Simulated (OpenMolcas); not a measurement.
# Pt⁴⁺: CASSCF and CASPT2 terms and fine-structure levels, part 3 of 4

Aim: the low terms and levels of Pt⁴⁺, with their order and spacing, then second-order correlation under several settings.

OpenMolcas 26.06; ANO-R3, X2C, active space 6 electrons in 5 orbitals (5d), orbitals: highest spin of each parity. The steps go on from the part before.

## Step 8: CASPT2: IPEA 0.2, sigma1 regulariser 0.4 (closed shells correlated: 4f 5s 5p)

Input file a.inp:

```
>>> COPY JOB001 $Project.JobIph
&CASPT2
Multistate=5 1 2 3 4 5
Frozen=14 9
IPEA=0.2
Sig1=0.4
MaxIter=60
WThr=0.0 0.3 0.05
PrWF=0.5
NoMix
>>> COPY JOB002 $Project.JobIph
&CASPT2
Multistate=30 1 2 3 4 5 6 7 8 9 10 11 12 13 14 15 16 17 18 19 20 21 22
23 24 25 26 27 28 29 30
Frozen=14 9
IPEA=0.2
Sig1=0.4
MaxIter=60
WThr=0.0 0.3 0.05
PrWF=0.5
NoMix
>>> COPY JOB003 $Project.JobIph
&CASPT2
Multistate=13 1 2 3 4 5 6 7 8 9 10 11 12 13
Frozen=14 9
IPEA=0.2
Sig1=0.4
MaxIter=60
WThr=0.0 0.3 0.05
PrWF=0.5
NoMix
```

Standard output:

```text
Orbital specifications:
      -----------------------

      Symmetry species                           1   2
                                                ag  au
      Frozen orbitals                           14   9
      Inactive orbitals                          1  10
      Active orbitals                            5   0
      Secondary orbitals                        37  52
      Deleted orbitals                           0   0
      Number of basis functions                 57  71
Type of calculation                        MS-CASPT2
      Fock operator                              state-specific
      IPEA shift                                 0.20
      Real shift                                 0.00
      Imaginary shift                            0.00
      Sigma^1 regularizer                        0.40
      The input orbitals will be transformed to quasi-canonical
Reference energy:      -18406.8130896571
      E2 (Non-variational):      -0.7874783543
      Shift correction:          -0.0000764142
      E2 (Variational):          -0.7875547686
      Total energy:          -18407.6006444257
      Residual norm:              0.0000000690
      Reference weight:           0.92544
      Contributions to the CASPT2 correlation energy
      Active & Virtual Only:         -0.1064120785
      One Inactive Excited:          -0.2887603248
      Two Inactive Excited:          -0.3923059510
Reference energy:      -18406.8130896571
      E2 (Non-variational):      -0.7875376408
      Shift correction:          -0.0000979835
      E2 (Variational):          -0.7876356243
      Total energy:          -18407.6007252814
      Residual norm:              0.0000000786
      Reference weight:           0.92536
      Contributions to the CASPT2 correlation energy
      Active & Virtual Only:         -0.1064725436
      One Inactive Excited:          -0.2887589621
      Two Inactive Excited:          -0.3923061351
::    CASPT2 Root  1     Total energy: -18407.60064443
::    CASPT2 Root  2     Total energy: -18407.60072528
::    CASPT2 Root  3     Total energy: -18407.60079298
::    CASPT2 Root  4     Total energy: -18407.60063305
::    CASPT2 Root  5     Total energy: -18407.60072953
::    MS-CASPT2 Root  1     Total energy: -18407.60079764
::    MS-CASPT2 Root  2     Total energy: -18407.60073257
::    MS-CASPT2 Root  3     Total energy: -18407.60072800
::    MS-CASPT2 Root  4     Total energy: -18407.60064855
::    MS-CASPT2 Root  5     Total energy: -18407.60061851
Orbital specifications:
      -----------------------

      Symmetry species                           1   2
                                                ag  au
      Frozen orbitals                           14   9
      Inactive orbitals                          1  10
      Active orbitals                            5   0
      Secondary orbitals                        37  52
      Deleted orbitals                           0   0
      Number of basis functions                 57  71
Type of calculation                        MS-CASPT2
      Fock operator                              state-specific
      IPEA shift                                 0.20
      Real shift                                 0.00
      Imaginary shift                            0.00
      Sigma^1 regularizer                        0.40
      The input orbitals will be transformed to quasi-canonical
Reference energy:      -18406.7241633907
      E2 (Non-variational):      -0.7969717066
      Shift correction:          -0.0000284267
      E2 (Variational):          -0.7970001333
      Total energy:          -18407.5211635240
      Residual norm:              0.0000000255
      Reference weight:           0.92411
      Contributions to the CASPT2 correlation energy
      Active & Virtual Only:         -0.1111122689
      One Inactive Excited:          -0.2957939400
      Two Inactive Excited:          -0.3900654976
Reference energy:      -18406.7241633907
      E2 (Non-variational):      -0.7969064958
      Shift correction:          -0.0000316569
      E2 (Variational):          -0.7969381528
      Total energy:          -18407.5211015435
      Residual norm:              0.0000000264
      Reference weight:           0.92411
      Contributions to the CASPT2 correlation energy
      Active & Virtual Only:         -0.1111103631
      One Inactive Excited:          -0.2957597276
      Two Inactive Excited:          -0.3900364051
::    CASPT2 Root  1     Total energy: -18407.52116352
::    CASPT2 Root  2     Total energy: -18407.52110154
::    CASPT2 Root  3     Total energy: -18407.52114330
::    CASPT2 Root  4     Total energy: -18407.52103732
::    CASPT2 Root  5     Total energy: -18407.52107379
::    CASPT2 Root  6     Total energy: -18407.52109994
::    CASPT2 Root  7     Total energy: -18407.52111717
::    CASPT2 Root  8     Total energy: -18407.52113208
::    CASPT2 Root  9     Total energy: -18407.52115199
::    CASPT2 Root 10     Total energy: -18407.52133456
::    CASPT2 Root 11     Total energy: -18407.52126177
::    CASPT2 Root 12     Total energy: -18407.51499232
::    CASPT2 Root 13     Total energy: -18407.51499147
::    CASPT2 Root 14     Total energy: -18407.51498860
::    CASPT2 Root 15     Total energy: -18407.51260440
::    CASPT2 Root 16     Total energy: -18407.51277961
::    CASPT2 Root 17     Total energy: -18407.51295973
::    CASPT2 Root 18     Total energy: -18407.51314068
::    CASPT2 Root 19     Total energy: -18407.51258763
::    CASPT2 Root 20     Total energy: -18407.51281067
::    CASPT2 Root 21     Total energy: -18407.51278091
::    CASPT2 Root 22     Total energy: -18407.50674120
::    CASPT2 Root 23     Total energy: -18407.50677079
::    CASPT2 Root 24     Total energy: -18407.50704597
::    CASPT2 Root 25     Total energy: -18407.50680456
::    CASPT2 Root 26     Total energy: -18407.50678898
::    CASPT2 Root 27     Total energy: -18407.50660358
::    CASPT2 Root 28     Total energy: -18407.50696581
::    CASPT2 Root 29     Total energy: -18407.50684205
::    CASPT2 Root 30     Total energy: -18407.50675486
Orbital specifications:
      -----------------------

      Symmetry species                           1   2
                                                ag  au
      Frozen orbitals                           14   9
      Inactive orbitals                          1  10
      Active orbitals                            5   0
      Secondary orbitals                        37  52
      Deleted orbitals                           0   0
      Number of basis functions                 57  71
Type of calculation                        MS-CASPT2
      Fock operator                              state-specific
      IPEA shift                                 0.20
      Real shift                                 0.00
      Imaginary shift                            0.00
      Sigma^1 regularizer                        0.40
      The input orbitals will be transformed to quasi-canonical
Reference energy:      -18406.6797002575
      E2 (Non-variational):      -0.8011492564
      Shift correction:          -0.0000333083
      E2 (Variational):          -0.8011825646
      Total energy:          -18407.4808828222
      Residual norm:              0.0000000424
      Reference weight:           0.92334
      Contributions to the CASPT2 correlation energy
      Active & Virtual Only:         -0.1134984785
      One Inactive Excited:          -0.2988465233
      Two Inactive Excited:          -0.3888042545
Reference energy:      -18406.6797002575
      E2 (Non-variational):      -0.8012471932
      Shift correction:          -0.0000350537
      E2 (Variational):          -0.8012822469
      Total energy:          -18407.4809825044
      Residual norm:              0.0000000423
      Reference weight:           0.92331
      Contributions to the CASPT2 correlation energy
      Active & Virtual Only:         -0.1135331370
      One Inactive Excited:          -0.2988721286
      Two Inactive Excited:          -0.3888419276
::    CASPT2 Root  1     Total energy: -18407.48088282
::    CASPT2 Root  2     Total energy: -18407.48098250
::    CASPT2 Root  3     Total energy: -18407.48118302
::    CASPT2 Root  4     Total energy: -18407.48103132
::    CASPT2 Root  5     Total energy: -18407.48130273
::    CASPT2 Root  6     Total energy: -18407.48135904
::    CASPT2 Root  7     Total energy: -18407.48109052
::    CASPT2 Root  8     Total energy: -18407.48087801
::    CASPT2 Root  9     Total energy: -18407.48113464
::    CASPT2 Root 10     Total energy: -18407.48112352
::    CASPT2 Root 11     Total energy: -18407.48136426
::    CASPT2 Root 12     Total energy: -18407.48117436
::    CASPT2 Root 13     Total energy: -18407.48112391
::    MS-CASPT2 Root  1     Total energy: -18407.48392268
::    MS-CASPT2 Root  2     Total energy: -18407.48330961
::    MS-CASPT2 Root  3     Total energy: -18407.48276698
::    MS-CASPT2 Root  4     Total energy: -18407.48252332
::    MS-CASPT2 Root  5     Total energy: -18407.48188310
::    MS-CASPT2 Root  6     Total energy: -18407.48137807
::    MS-CASPT2 Root  7     Total energy: -18407.48108562
::    MS-CASPT2 Root  8     Total energy: -18407.48078721
::    MS-CASPT2 Root  9     Total energy: -18407.48022296
::    MS-CASPT2 Root 10     Total energy: -18407.48010042
::    MS-CASPT2 Root 11     Total energy: -18407.47945804
::    MS-CASPT2 Root 12     Total energy: -18407.47888437
::    MS-CASPT2 Root 13     Total energy: -18407.47830828
```

This run took 49 s in all on 1 thread of Arm Neoverse V2, shared host.

SS-CASPT2: lowest energy less the reference's lowest, -0.7876 hartree; reference weights 0.922 to 0.925. These are the single-state energies of the run (the lines without MS-).

The roots that group into whole terms:

| configuration | term | E (cm⁻¹) | spread (cm-1) |
| --- | --- | --- | --- |
| 5d⁶ | ⁵D | 0.0 | 35 |
| 5d⁶ | ³H | 17460 | 65 |
| 5d⁶ | ³P | 18810 | 1 |
| 5d⁶ | ³F | 19290 | 121 |
| 5d⁶ | ³G | 20610 | 97 |

Fine-structure levels, from the RASSI matrix with the averaged CASPT2 term energies on its diagonal:

```json
{"Configuration": "5d⁶", "Term": "⁵D", "J": "4", "E (cm⁻¹)": "0.0", "g": "1.464", "Leading %": "86"}
{"Configuration": "5d⁶", "Term": "⁵D", "J": "3", "E (cm⁻¹)": "7720", "g": "1.465", "Leading %": "92"}
{"Configuration": "5d⁶", "Term": "⁵D", "J": "2", "E (cm⁻¹)": "8720", "g": "1.493", "Leading %": "72"}
{"Configuration": "5d⁶", "Term": "⁵D", "J": "1", "E (cm⁻¹)": "11660", "g": "1.501", "Leading %": "84"}
{"Configuration": "5d⁶", "Term": "⁵D", "J": "0", "E (cm⁻¹)": "12800", "g": "", "Leading %": "87"}
{"Configuration": "5d⁶", "Term": "³G", "J": "5", "E (cm⁻¹)": "20660", "g": "1.121", "Leading %": "52"}
{"Configuration": "5d⁶", "Term": "³H", "J": "6", "E (cm⁻¹)": "21210", "g": "1.138", "Leading %": "83"}
{"Configuration": "5d⁶", "Term": "³G", "J": "4", "E (cm⁻¹)": "22150", "g": "1.054", "Leading %": "48"}
{"Configuration": "5d⁶", "Term": "³P", "J": "2", "E (cm⁻¹)": "24550", "g": "1.465", "Leading %": "71"}
```

(Continued in part 4 of 4.)
